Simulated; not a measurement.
# Ga2O3 (Ga2O3 at 52 GPa): a point defect seen from the nuclei (I on an O site)

Aim: the field gradients at and around a point defect: I on an O site in Ga2O3 (Ga2O3 at 52 GPa), cell charge +1. The cell is a supercell built from an entry of the Crystallography Open Database (COD; perhaps a calculated or model structure) (listed for 52.0 GPa). Planned: a single point, then a relaxation, then a check of chi_scale with method with width with symmetry.

Program: an electronic-structure code. Level of theory: DFT, PBE, plane-wave PAW, default files, scalar-relativistic, as far as a step names no other. These are calculated values, not measurements.

## 1. The structure to begin with

It takes space group C2 (No. 5, monoclinic). The conventional cell has a = 9.710 Å, b = 9.464 Å, c = 8.471 Å, α = 90.00°, β = 124.97°, γ = 90.00°. Ga (site symmetry 1) is surrounded by 6 O at 1.75 to 1.99 Å. Ga (site symmetry 1) is surrounded by 5 O at 1.75 to 1.99 Å and 1 I at 1.88 Å. Ga (site symmetry 1) is surrounded by 5 O at 1.75 to 1.99 Å and 1 I at 1.89 Å. Only part of the 22 independent sites is listed.

Structure file:

```xyz
40
Lattice="0.0000 4.7320 4.8550 6.9420 0.0000 4.8550 6.9420 4.7320 0.0000" Properties=species:S:1:pos:R:3 pbc="T T T"
Ga    7.7259    3.5492    5.0524
Ga    7.7259    8.2812    5.0524
Ga    4.2549    3.5488    4.6576
Ga   11.1969    3.5488    4.6576
Ga    6.1581    3.5492    2.2301
Ga    6.1581    3.5492    7.0851
Ga    2.6871    3.5488    2.6249
Ga    9.6291    8.2808    7.4799
Ga    6.1581    1.1828    4.6576
Ga    6.1581    5.9148    4.6576
Ga    2.6871    5.9152    5.0524
Ga    9.6291    5.9152    5.0524
Ga    7.7259    5.9148    2.6249
Ga    7.7259    5.9148    7.4799
Ga    4.2549    1.1832    2.2301
Ga   11.1969    5.9152    7.0851
O     5.9138    7.7318    5.4434
O     5.9138    2.9998    5.4434
O     2.4428    4.0982    4.2666
O     9.3848    4.0982    4.2666
O     7.9702    2.9998    6.6941
O     7.9702    7.7318    6.6941
O     4.4992    4.0982    3.0159
O    11.4412    8.8302    7.8709
O     7.9702    6.4642    4.2666
O     7.9702    1.7322    4.2666
O     4.4992    5.3658    5.4434
O    11.4412    5.3658    5.4434
O     5.9138    1.7322    3.0159
O     5.9138    6.4642    3.0159
O     2.4428    0.6338    1.8391
O     9.3848    5.3658    6.6941
I     6.9420    4.9295    1.2138
O     6.9420    4.9295    6.0688
O     3.4710    2.1685    3.6413
O    10.4130    6.9005    8.4963
O     6.9420    4.5345    8.4963
O     6.9420    4.5345    3.6413
O     3.4710    2.5635    1.2138
O    10.4130    7.2955    6.0688
```

Atom 33 of the input is the impurity.

## 2. Gradients at the starting positions

input.yaml

```yaml
crystal:
  lattice:
    - [0.0, 4.732, 4.855]
    - [6.942, 0.0, 4.855]
    - [6.942, 4.732, 0.0]
  atoms:
    - { symbol: Ga, position: [0.338885, 0.701765, 0.411155] }
    - { symbol: Ga, position: [0.838885, 0.201765, 0.911155] }
    - { symbol: Ga, position: [0.548195, 0.411155, 0.201765] }
    - { symbol: Ga, position: [0.048195, 0.911155, 0.701765] }
    - { symbol: Ga, position: [0.161155, 0.298195, 0.588885] }
    - { symbol: Ga, position: [0.661155, 0.798195, 0.088885] }
    - { symbol: Ga, position: [0.451765, 0.088885, 0.298195] }
    - { symbol: Ga, position: [0.951765, 0.588885, 0.798195] }
    - { symbol: Ga, position: [0.161115, 0.798235, 0.088845] }
    - { symbol: Ga, position: [0.661115, 0.298235, 0.588845] }
    - { symbol: Ga, position: [0.951805, 0.088845, 0.298235] }
    - { symbol: Ga, position: [0.451805, 0.588845, 0.798235] }
    - { symbol: Ga, position: [0.338845, 0.201805, 0.911115] }
    - { symbol: Ga, position: [0.838845, 0.701805, 0.411115] }
    - { symbol: Ga, position: [0.048235, 0.411115, 0.201805] }
    - { symbol: Ga, position: [0.548235, 0.911115, 0.701805] }
    - { symbol: O, position: [0.95163, 0.16957, 0.68231] }
    - { symbol: O, position: [0.45163, 0.66957, 0.18231] }
    - { symbol: O, position: [0.69649, 0.18231, 0.16957] }
    - { symbol: O, position: [0.19649, 0.68231, 0.66957] }
    - { symbol: O, position: [0.43231, 0.94649, 0.20163] }
    - { symbol: O, position: [0.93231, 0.44649, 0.70163] }
    - { symbol: O, position: [0.41957, 0.20163, 0.44649] }
    - { symbol: O, position: [0.91957, 0.70163, 0.94649] }
    - { symbol: O, position: [0.54837, 0.33043, 0.81769] }
    - { symbol: O, position: [0.04837, 0.83043, 0.31769] }
    - { symbol: O, position: [0.80351, 0.31769, 0.33043] }
    - { symbol: O, position: [0.30351, 0.81769, 0.83043] }
    - { symbol: O, position: [0.06769, 0.55351, 0.29837] }
    - { symbol: O, position: [0.56769, 0.05351, 0.79837] }
    - { symbol: O, position: [0.08043, 0.29837, 0.05351] }
    - { symbol: O, position: [0.58043, 0.79837, 0.55351] }
    - { symbol: I, position: [0.145865, 0.104135, 0.895865] }
    - { symbol: O, position: [0.645865, 0.604135, 0.395865] }
    - { symbol: O, position: [0.354135, 0.395865, 0.104135] }
    - { symbol: O, position: [0.854135, 0.895865, 0.604135] }
    - { symbol: O, position: [0.854135, 0.895865, 0.104135] }
    - { symbol: O, position: [0.354135, 0.395865, 0.604135] }
    - { symbol: O, position: [0.145865, 0.104135, 0.395865] }
    - { symbol: O, position: [0.645865, 0.604135, 0.895865] }
total_charge: 1
kpoints:
  mp_grid: { grid: [3, 3, 3] }
scf:
  occupations: { method: fermi_dirac, width: 0.01 }
hamiltonian:
  xc: pbe
  pseudopotentials: { kind: paw }
output:
  forces: true
  stress: true
  populations: true
  efg:
    quadrupole_moments_barn: { Ga: 0.107, O: -0.02558, I: -0.68822 }
    contact_densities: true
```

Run with:

```sh
> dft run input.yaml --threads 1 --pin off --max-ram 3072MiB --backend cpu --events-out ev --progress --plain --runs-dir out
```

What it wrote:

```text
Warning: RAYON_NUM_THREADS=1 ignored (pool sized by the plan → 1); use --threads N
I: output.efg is read without spin–orbit coupling, which moves field gradients at and beside such atoms by some per cent and up to a factor of two; PAW files take it under magnetization.noncollinear and magnetization.spin_orbit
Engine: dft, aarch64-unknown-linux-gnu
Pseudopotentials: kind: paw
Pseudopotential: Ga, paw, valence charge 13, recommended cutoff 420 eV (normal), Ga.paw
Pseudopotential: O, paw, valence charge 6, recommended cutoff 420 eV (normal), O.paw
Pseudopotential: I, paw, valence charge 17, recommended cutoff 420 eV (normal), I.paw
Functional definition: PBE
  parameter kappa = 0.804
  parameter beta = 0.06672455060314922
  exchange = pbe_x(kappa = kappa, mu = beta*pi^2/3)
  correlation = pbe_c(beta = beta)
Crystal: 40 atoms, lattice volume = 318.969 Å³
Basis set: ecut = 420 eV, 6237 PW (Γ), exchange–correlation on 96×120×120 points (8 copies of the dense FFT grid, shifted against one another)
Bands: 221, of which v1, the nominal top of the filled ones, is band 181 counted from 1 (180 counted from 0)
Symmetry: 2 space group operations
Space group: C2 (ITA 5), of the structure as read, at distance tolerance 6.8e-5 Å
k-points: 10 of 27 (time reversal used)
Non-local potential: Ga, projectors of the file, l = 0: 2, l = 1: 2, l = 2: 3, l = 3: 1
Non-local potential: O, projectors of the file, l = 0: 2, l = 1: 2, l = 2: 1
Non-local potential: I, projectors of the file, l = 0: 2, l = 1: 2, l = 2: 2, l = 3: 2
PAW form: soft (Blöchl's): semilocal exchange-correlation on the pseudo side does not see the compensation charge
PAW one-centre angular grid: Ga, 590 points (default); XC on 64 Gauss nodes
PAW one-centre angular grid: O, 110 points (default); XC on 64 Gauss nodes
PAW one-centre angular grid: I, 590 points (default); XC on 64 Gauss nodes
Initial density: superposition of atomic densities (neutral atoms scaled as one to the charged cell's electrons: chi_scale 0, normalization atom), corrected by the library's trained network
Initial wavefunctions: pseudopotential atomic-orbital guess
Functional: x = pbe(κ = 0.804, μ = 0.2195149727645171), c = pbe(β = 0.06672455060314922)
SCF iter   1: F=—  HF=-81068.703833 eV  |F-HF|=—  |Δ(HF+E_count)|=         —  Δρ=1.53e-2  dr2=6.00e-1  ethr=1.77e-3  ⟨swp⟩=6.1  Hψ=9539  notcnv=0  defer=176
preconditioner: auto → Resta (q_TF=auto, 2.786 Å⁻¹)  ε∞=5.0  [insulator: Δε(μ)=3.492 eV  Ē_g=19.561 eV  σ=0.010 eV  W_gap=1.00  n_scr=110 (ndim 8)  ℏωp=39.0 eV  f_vac=0.000  D(μ)=0.00/eV (n_scr^D=0)  ε∞_Penn≈5.0]
SCF iter   2: F=—  HF=-81068.535893 eV  |F-HF|=—  |Δ(HF+E_count)|=   1.68e-1  Δρ=6.64e-3  dr2=1.36e-1  ethr=1.66e-4  ⟨swp⟩=3.0  Hψ=3640  notcnv=0  defer=335
SCF iter   3: F=—  HF=-81068.492681 eV  |F-HF|=—  |Δ(HF+E_count)|=   4.32e-2  Δρ=2.37e-3  dr2=2.01e-2  ethr=3.76e-5  ⟨swp⟩=3.3  Hψ=3577  notcnv=0  defer=335
SCF iter   4: F=—  HF=-81068.487445 eV  |F-HF|=—  |Δ(HF+E_count)|=   5.24e-3  Δρ=9.45e-4  dr2=1.74e-3  ethr=5.54e-6  ⟨swp⟩=3.2  Hψ=3566  notcnv=0  defer=335
SCF iter   5: F=—  HF=-81068.487860 eV  |F-HF|=—  |Δ(HF+E_count)|=   4.15e-4  Δρ=4.11e-4  dr2=3.51e-4  ethr=4.81e-7  ⟨swp⟩=2.0  Hψ=3700  notcnv=0  defer=335
SCF iter   6: F=—  HF=-81068.487761 eV  |F-HF|=—  |Δ(HF+E_count)|=   9.93e-5  Δρ=8.64e-5  dr2=1.76e-5  ethr=9.70e-8  ⟨swp⟩=2.0  Hψ=3610  notcnv=0  defer=335
SCF iter   7: F=—  HF=-81068.487854 eV  |F-HF|=—  |Δ(HF+E_count)|=   9.27e-5  Δρ=4.84e-5  dr2=5.77e-6  ethr=4.85e-9  ⟨swp⟩=2.0  Hψ=3970  notcnv=0  defer=335
SCF iter   8: F=—  HF=-81068.487854 eV  |F-HF|=—  |Δ(HF+E_count)|=   5.81e-7  Δρ=1.00e-5  dr2=2.81e-7  ethr=1.59e-9  ⟨swp⟩=2.0  Hψ=3631  notcnv=0  defer=335
SCF iter   9: F=-81068.487854 eV  HF=-81068.487854 eV  |F-HF|=6.48e-8  |Δ(HF+E_count)|=   6.42e-8  Δρ=4.91e-6  dr2=5.80e-8  ethr=2.76e-11  ⟨swp⟩=15.0  Hψ=13229  notcnv=0
SCF 1 converged in 9 iterations: F = -81068.487854 eV  dr2 = 5.80e-8
SCF converged after 9 iterations
Free energy (F): -81068.487854 eV
Harris-Foulkes:  -81068.487854 eV  (|F-HF|=6.48e-8)
Internal energy: -81068.487854 eV  (E = F + TS)
E sigma→0 (E₀):  -81068.487854 eV
Fermi energy:    16.496280 eV
--- Per-component energies (eV) ---
[... 15 lines left out ...]
--- Forces (eV/Å), atoms counted from 1 ---
  atom   1  Ga     1.23852231     0.74363781    -3.58012342
  atom   2  Ga    11.12599500   -15.64483882   -16.53169283
  atom   3  Ga     1.02552584    -0.43504097     4.00463340
  atom   4  Ga     0.13472305    -0.67737721     3.49322807
  atom   5  Ga   -11.12599500   -15.64483882    16.53169283
  atom   6  Ga    -1.23852231     0.74363781     3.58012342
  atom   7  Ga    -1.02552584    -0.43504097    -4.00463340
  atom   8  Ga    -0.13472305    -0.67737721    -3.49322807
  atom   9  Ga   -10.37549837    11.54260742   -12.52207788
  atom  10  Ga    -1.36663123    -0.91545634     4.19658578
  atom  11  Ga     0.02279671     0.75809984    -4.26943182
  atom  12  Ga    -0.96204769     0.36779486    -3.87490640
  atom  13  Ga    10.37549837    11.54260742    12.52207788
  atom  14  Ga     1.36663123    -0.91545634    -4.19658578
  atom  15  Ga     0.96204769     0.36779486     3.87490640
  atom  16  Ga    -0.02279671     0.75809984     4.26943182
  atom  17  O     -2.67565222    -5.02971374    -4.44382406
  atom  18  O     -2.01881201    -2.74054933    -3.56570623
  atom  19  O     -1.97877875     2.93324512     3.38858289
  atom  20  O     -2.10597870     3.01577246     3.29025634
  atom  21  O      2.01881201    -2.74054933     3.56570623
  atom  22  O      2.67565222    -5.02971374     4.44382406
  atom  23  O      1.97877875     2.93324512    -3.38858289
  atom  24  O      2.10597870     3.01577246    -3.29025634
  atom  25  O      1.65541646     3.23177783     3.28788737
  atom  26  O      2.43375743     3.36328958     2.68109234
  atom  27  O      1.99349059    -2.96138126    -3.46099870
  atom  28  O      0.53372316    -3.02212838    -3.63926669
  atom  29  O     -1.65541646     3.23177783    -3.28788737
  atom  30  O     -2.43375743     3.36328958    -2.68109234
  atom  31  O     -0.53372316    -3.02212838     3.63926669
  atom  32  O     -1.99349059    -2.96138126     3.46099870
  atom  33  I      0.00000000    15.25729012    -0.00000000
  atom  34  O      0.00000000     3.81878822    -0.00000000
  atom  35  O     -0.00000000    -3.72872421    -0.00000000
  atom  36  O     -0.00000000    -3.68008578    -0.00000000
  atom  37  O     -0.26213785    -4.05793307    -1.87082558
  atom  38  O      0.26213785    -4.05793307     1.87082558
  atom  39  O      0.11438043     3.69459459    -0.04673694
  atom  40  O     -0.11438043     3.69459459     0.04673694
  max |Σ_I F_I| component: 6.91e-5 eV/Å
--- Stress (GPa, compression-positive) ---
       93.674854       0.000000       3.967834
        0.000000     111.997719      -0.000000
        3.967834      -0.000000     135.816670
  P = ⅓ Tr σ = 113.8297 GPa (1138.297 kbar)
--- PAW observables at the nuclei: V_zz in 10²¹ V/m², potentials from the cell's mean, atoms counted from 1 ---
  atom   1  Ga V_zz =    -8.286988   η = 0.7934   by run symmetry: allowed   C_q = -21.4405 MHz
            electrostatic potential = -4140.572367 V   contact ρ = 187382.636473 e/Å³
  atom   2  Ga V_zz =   +11.304396   η = 0.5045   by run symmetry: allowed   C_q = +29.2473 MHz
            electrostatic potential = -4139.267023 V   contact ρ = 187400.105580 e/Å³
  atom   3  Ga V_zz =    -8.458494   η = 0.7942   by run symmetry: allowed   C_q = -21.8842 MHz
            electrostatic potential = -4140.705293 V   contact ρ = 187382.571706 e/Å³
  atom   4  Ga V_zz =    -9.204532   η = 0.6939   by run symmetry: allowed   C_q = -23.8144 MHz
            electrostatic potential = -4140.502069 V   contact ρ = 187382.899959 e/Å³
  atom   5  Ga V_zz =   +11.304396   η = 0.5045   by run symmetry: allowed   C_q = +29.2473 MHz
            electrostatic potential = -4139.267023 V   contact ρ = 187400.105580 e/Å³
  atom   6  Ga V_zz =    -8.286988   η = 0.7934   by run symmetry: allowed   C_q = -21.4405 MHz
            electrostatic potential = -4140.572367 V   contact ρ = 187382.636473 e/Å³
  atom   7  Ga V_zz =    -8.458494   η = 0.7942   by run symmetry: allowed   C_q = -21.8842 MHz
            electrostatic potential = -4140.705293 V   contact ρ = 187382.571706 e/Å³
  atom   8  Ga V_zz =    -9.204532   η = 0.6939   by run symmetry: allowed   C_q = -23.8144 MHz
            electrostatic potential = -4140.502069 V   contact ρ = 187382.899959 e/Å³
  atom   9  Ga V_zz =   -19.174642   η = 0.3331   by run symmetry: allowed   C_q = -49.6096 MHz
            electrostatic potential = -4139.466016 V   contact ρ = 187403.880340 e/Å³
  atom  10  Ga V_zz =    -8.887227   η = 0.7905   by run symmetry: allowed   C_q = -22.9935 MHz
            electrostatic potential = -4140.445521 V   contact ρ = 187383.018839 e/Å³
  atom  11  Ga V_zz =    -8.299050   η = 0.7724   by run symmetry: allowed   C_q = -21.4717 MHz
            electrostatic potential = -4140.522652 V   contact ρ = 187383.025939 e/Å³
  atom  12  Ga V_zz =    -8.916930   η = 0.7340   by run symmetry: allowed   C_q = -23.0703 MHz
            electrostatic potential = -4140.666367 V   contact ρ = 187382.877396 e/Å³
  atom  13  Ga V_zz =   -19.174642   η = 0.3331   by run symmetry: allowed   C_q = -49.6096 MHz
            electrostatic potential = -4139.466016 V   contact ρ = 187403.880340 e/Å³
  atom  14  Ga V_zz =    -8.887227   η = 0.7905   by run symmetry: allowed   C_q = -22.9935 MHz
            electrostatic potential = -4140.445521 V   contact ρ = 187383.018839 e/Å³
  atom  15  Ga V_zz =    -8.916930   η = 0.7340   by run symmetry: allowed   C_q = -23.0703 MHz
            electrostatic potential = -4140.666367 V   contact ρ = 187382.877396 e/Å³
  atom  16  Ga V_zz =    -8.299050   η = 0.7724   by run symmetry: allowed   C_q = -21.4717 MHz
            electrostatic potential = -4140.522652 V   contact ρ = 187383.025939 e/Å³
  atom  17  O  V_zz =    -3.713306   η = 0.0867   by run symmetry: allowed   C_q = +2.2968 MHz
            electrostatic potential = -631.434780 V   contact ρ = 2157.041624 e/Å³
  atom  18  O  V_zz =    -4.702904   η = 0.3197   by run symmetry: allowed   C_q = +2.9088 MHz
            electrostatic potential = -631.952157 V   contact ρ = 2156.145157 e/Å³
  atom  19  O  V_zz =    -4.911896   η = 0.1232   by run symmetry: allowed   C_q = +3.0381 MHz
            electrostatic potential = -631.909647 V   contact ρ = 2156.136929 e/Å³
  atom  20  O  V_zz =    -4.816579   η = 0.2259   by run symmetry: allowed   C_q = +2.9792 MHz
            electrostatic potential = -631.950434 V   contact ρ = 2156.093332 e/Å³
  atom  21  O  V_zz =    -4.702904   η = 0.3197   by run symmetry: allowed   C_q = +2.9088 MHz
            electrostatic potential = -631.952157 V   contact ρ = 2156.145157 e/Å³
  atom  22  O  V_zz =    -3.713306   η = 0.0867   by run symmetry: allowed   C_q = +2.2968 MHz
            electrostatic potential = -631.434780 V   contact ρ = 2157.041624 e/Å³
  atom  23  O  V_zz =    -4.911896   η = 0.1232   by run symmetry: allowed   C_q = +3.0381 MHz
            electrostatic potential = -631.909647 V   contact ρ = 2156.136929 e/Å³
  atom  24  O  V_zz =    -4.816579   η = 0.2259   by run symmetry: allowed   C_q = +2.9792 MHz
            electrostatic potential = -631.950434 V   contact ρ = 2156.093332 e/Å³
  atom  25  O  V_zz =    -4.994148   η = 0.4582   by run symmetry: allowed   C_q = +3.0890 MHz
            electrostatic potential = -631.645483 V   contact ρ = 2156.060232 e/Å³
  atom  26  O  V_zz =    -4.611734   η = 0.2674   by run symmetry: allowed   C_q = +2.8525 MHz
            electrostatic potential = -631.714456 V   contact ρ = 2156.401562 e/Å³
  atom  27  O  V_zz =    -4.995298   η = 0.1476   by run symmetry: allowed   C_q = +3.0897 MHz
            electrostatic potential = -632.015312 V   contact ρ = 2156.101406 e/Å³
  atom  28  O  V_zz =    -4.417570   η = 0.6889   by run symmetry: allowed   C_q = +2.7324 MHz
            electrostatic potential = -631.868056 V   contact ρ = 2156.640276 e/Å³
  atom  29  O  V_zz =    -4.994148   η = 0.4582   by run symmetry: allowed   C_q = +3.0890 MHz
            electrostatic potential = -631.645483 V   contact ρ = 2156.060232 e/Å³
  atom  30  O  V_zz =    -4.611734   η = 0.2674   by run symmetry: allowed   C_q = +2.8525 MHz
            electrostatic potential = -631.714456 V   contact ρ = 2156.401562 e/Å³
  atom  31  O  V_zz =    -4.417570   η = 0.6889   by run symmetry: allowed   C_q = +2.7324 MHz
            electrostatic potential = -631.868056 V   contact ρ = 2156.640276 e/Å³
  atom  32  O  V_zz =    -4.995298   η = 0.1476   by run symmetry: allowed   C_q = +3.0897 MHz
            electrostatic potential = -632.015312 V   contact ρ = 2156.101406 e/Å³
  atom  33  I  V_zz =    -8.634422   η = 0.5228   by run symmetry: allowed   C_q = +143.6862 MHz
            electrostatic potential = -8896.492580 V   contact ρ = 1603951.794446 e/Å³
  atom  34  O  V_zz =    -2.190693   η = 0.0168   by run symmetry: allowed   C_q = +1.3550 MHz
            electrostatic potential = -632.634593 V   contact ρ = 2156.373820 e/Å³
  atom  35  O  V_zz =    -1.847925   η = 0.0892   by run symmetry: allowed   C_q = +1.1430 MHz
            electrostatic potential = -632.714476 V   contact ρ = 2156.312006 e/Å³
  atom  36  O  V_zz =    -1.755831   η = 0.1264   by run symmetry: allowed   C_q = +1.0860 MHz
            electrostatic potential = -632.707457 V   contact ρ = 2156.364152 e/Å³
  atom  37  O  V_zz =    +1.772509   η = 0.7313   by run symmetry: allowed   C_q = -1.0963 MHz
            electrostatic potential = -632.479668 V   contact ρ = 2156.889243 e/Å³
  atom  38  O  V_zz =    +1.772509   η = 0.7313   by run symmetry: allowed   C_q = -1.0963 MHz
            electrostatic potential = -632.479668 V   contact ρ = 2156.889243 e/Å³
  atom  39  O  V_zz =    -1.768604   η = 0.1954   by run symmetry: allowed   C_q = +1.0939 MHz
            electrostatic potential = -632.665769 V   contact ρ = 2156.339090 e/Å³
  atom  40  O  V_zz =    -1.768604   η = 0.1954   by run symmetry: allowed   C_q = +1.0939 MHz
            electrostatic potential = -632.665769 V   contact ρ = 2156.339090 e/Å³
--- Band table (eV; the first three rows and the last of 10) ---
[... 4 lines left out ...]
--- Löwdin populations: 40 sites ---
  site symbol       q [e]
[... 40 lines left out ...]
  spilling = 0.003775 (of n_electrons = 362.000000)
```

It took 3.1 min on 1 thread of Arm Neoverse V2, shared host; peak memory 1.1 GiB.

At the end: gap on the mesh 3.65 eV, largest force 25.335 eV/Å, pressure 113.8 GPa.

The printed gradients, by site: 11 of 22, those nearest the defect, the farthest of each element and the two largest gradients.

```tsv
site	atoms	distance from the defect (Å)	V_zz (10²¹ V/m²)	η	C_Q (MHz)
I	33	0.00	-8.63	0.52	144 (¹²⁷I)
Ga2	2, 5	1.88	11.30	0.50	29.2 (⁷¹Ga)
Ga9	9, 13	1.89	-19.17	0.33	-49.6 (⁷¹Ga)
O17	17, 22	2.27	-3.71	0.09	2.30 (¹⁷O)
O37	37, 38	2.46	1.77	0.73	-1.10 (¹⁷O)
O28	28, 31	2.56	-4.42	0.69	2.73 (¹⁷O)
O26	26, 30	2.58	-4.61	0.27	2.85 (¹⁷O)
Ga11	11, 16	3.04	-8.30	0.77	-21.5 (⁷¹Ga)
O18	18, 21	3.05	-4.70	0.32	2.91 (¹⁷O)
Ga3	3, 7	4.52	-8.46	0.79	-21.9 (⁷¹Ga)
O34	34	4.73	-2.19	0.02	1.35 (¹⁷O)
```

C_Q = eQV_zz/h, which is 24.18 MHz for Q = 1 b and V_zz = 10²¹ V/m²; η = (V_xx − V_yy)/V_zz. Q values from Pyykkö, Mol. Phys. 116, 1328 (2018).

Direction of the V_zz axis (Cartesian unit vector):

```tsv
site	atom	x	y	z
Ga1	1	0.09	-0.41	0.91
Ga2	2	0.94	0.34	0.05
Ga3	3	-0.10	-0.41	0.91
Ga4	4	-0.15	-0.42	0.90
Ga9	9	0.25	-0.42	0.87
Ga10	10	0.10	-0.42	0.90
Ga11	11	-0.12	-0.41	0.90
Ga12	12	-0.12	-0.41	0.90
O17	17	0.40	0.88	-0.26
O18	18	0.44	0.81	-0.38
```

(Continued in part 2 of 3.)
